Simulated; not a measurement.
**SnAu3: relaxation and properties**

Aim: for SnAu3, relax cell and atoms and compute bands, density of states and charges.

Program: an electronic-structure code. Level of theory: DFT r2SCAN, scalar-relativistic, plane waves, PAW. These are calculated values, not measurements.

### Step 1. The structure to begin with

The structure is hexagonal, space group P6_3/mmc (No. 194). Conventional cell: a = 5.865 Å, b = 5.865 Å, c = 5.143 Å, α = 90.00°, β = 90.00°, γ = 120.00°. Around Sn (site symmetry -6m2) lie 12 Au at 2.93 to 3.09 Å. Around Au (site symmetry mm2) lie 8 Au at 2.91 to 3.07 Å and 4 Sn at 2.93 to 3.09 Å.

Coordinates:

```
CELL_PARAMETERS angstrom
5.86464 0.00000 0.00000
-2.93232 5.07893 0.00000
0.00000 0.00000 5.14310
ATOMIC_POSITIONS crystal
Sn 0.33333 0.66667 0.75000
Sn 0.66667 0.33333 0.25000
Au 0.16525 0.33050 0.25000
Au 0.66950 0.83475 0.25000
Au 0.16525 0.83475 0.25000
Au 0.83475 0.66950 0.75000
Au 0.33050 0.16525 0.75000
Au 0.83475 0.16525 0.75000
```

The structure comes from the Materials Project (structure only).

### Step 2. Quick check of gap, pressure and forces

File input.yaml:

```yaml
crystal:
  lattice:
    - [5.8646400915, 0.0, 0.0]
    - [-2.9323200458, 5.0789273033, 0.0]
    - [0.0, 0.0, 5.14309961]
  atoms:
    - { symbol: Sn, position: [0.33333333, 0.66666667, 0.75] }
    - { symbol: Sn, position: [0.66666667, 0.33333333, 0.25] }
    - { symbol: Au, position: [0.16524917, 0.33049834, 0.25] }
    - { symbol: Au, position: [0.66950166, 0.83475083, 0.25] }
    - { symbol: Au, position: [0.16524917, 0.83475083, 0.25] }
    - { symbol: Au, position: [0.83475083, 0.66950166, 0.75] }
    - { symbol: Au, position: [0.33049834, 0.16524917, 0.75] }
    - { symbol: Au, position: [0.83475083, 0.16524917, 0.75] }
basis:
  ecutwfc: 500
kpoints:
  mp_grid: { grid: [6, 6, 4] }
hamiltonian:
  xc: r2scan
scf:
  occupations: { method: gaussian, width: 0.1 }
output:
  forces: true
  stress: true
  eigenvalues: true
```

Launch:

```sh
> dft run input.yaml --threads 2 --pin off --max-ram 5120MiB --backend cpu --events-out ev --progress --plain --runs-dir out
```

Log (excerpt; [...] marks lines left out):

```text
Warning: RAYON_NUM_THREADS=2 ignored (pool sized by the plan → 2); use --threads N
[...]
Pseudopotentials: kind: paw
Pseudopotential: Sn, paw, valence charge 14, recommended cutoff 500 eV (meta_gga), Sn.paw
Pseudopotential: Au, paw, valence charge 19, recommended cutoff 500 eV (meta_gga), Au.paw
Functional definition: r2SCAN
[...]
Crystal: 8 atoms, lattice volume = 153.193 Å³
Basis set: ecut = 500 eV, 3919 PW (Γ), exchange–correlation on 180×180×160 points (64 copies of the dense FFT grid, shifted against one another)
Bands: 86, of which v1, the nominal top of the filled ones, is band 71 counted from 1 (70 counted from 0)
Symmetry: 24 space group operations
[...]
Entropy (-TS):   -0.006681 eV (-0.835 meV/atom)
Fermi energy:    17.594359 eV
[...]
--- Forces (eV/Å), atoms counted from 1 ---
  atom   1  Sn    -0.00000000    -0.00000000     0.00000000
  atom   2  Sn     0.00000000     0.00000000    -0.00000000
  atom   3  Au    -0.00000000     0.05961022     0.00000000
  atom   4  Au    -0.05162397    -0.02980511     0.00000000
  atom   5  Au     0.05162397    -0.02980511     0.00000000
  atom   6  Au     0.00000000    -0.05961022    -0.00000000
  atom   7  Au     0.05162397     0.02980511    -0.00000000
  atom   8  Au    -0.05162397     0.02980511    -0.00000000
[...]
--- Stress (GPa, compression-positive) ---
       -0.639755      -0.000000       0.000000
       -0.000000      -0.639755       0.000000
        0.000000       0.000000       0.372415
  P = ⅓ Tr σ = -0.3024 GPa (-3.024 kbar)
--- Band table (eV; the first three rows and the last of 21) ---
[...]
```

Run time: 34 s. Hardware: 2 threads of Intel Xeon at 2.50GHz (Skylake/Cascade Lake), shared host; peak memory 0.96 GiB.

Read-out: pressure -0.3 GPa, largest force 0.06 eV/Å, gap on this mesh none (metal). The gap decides the next run's mesh: 6×6×8 points.

(Part 1 of 3 ends here.)
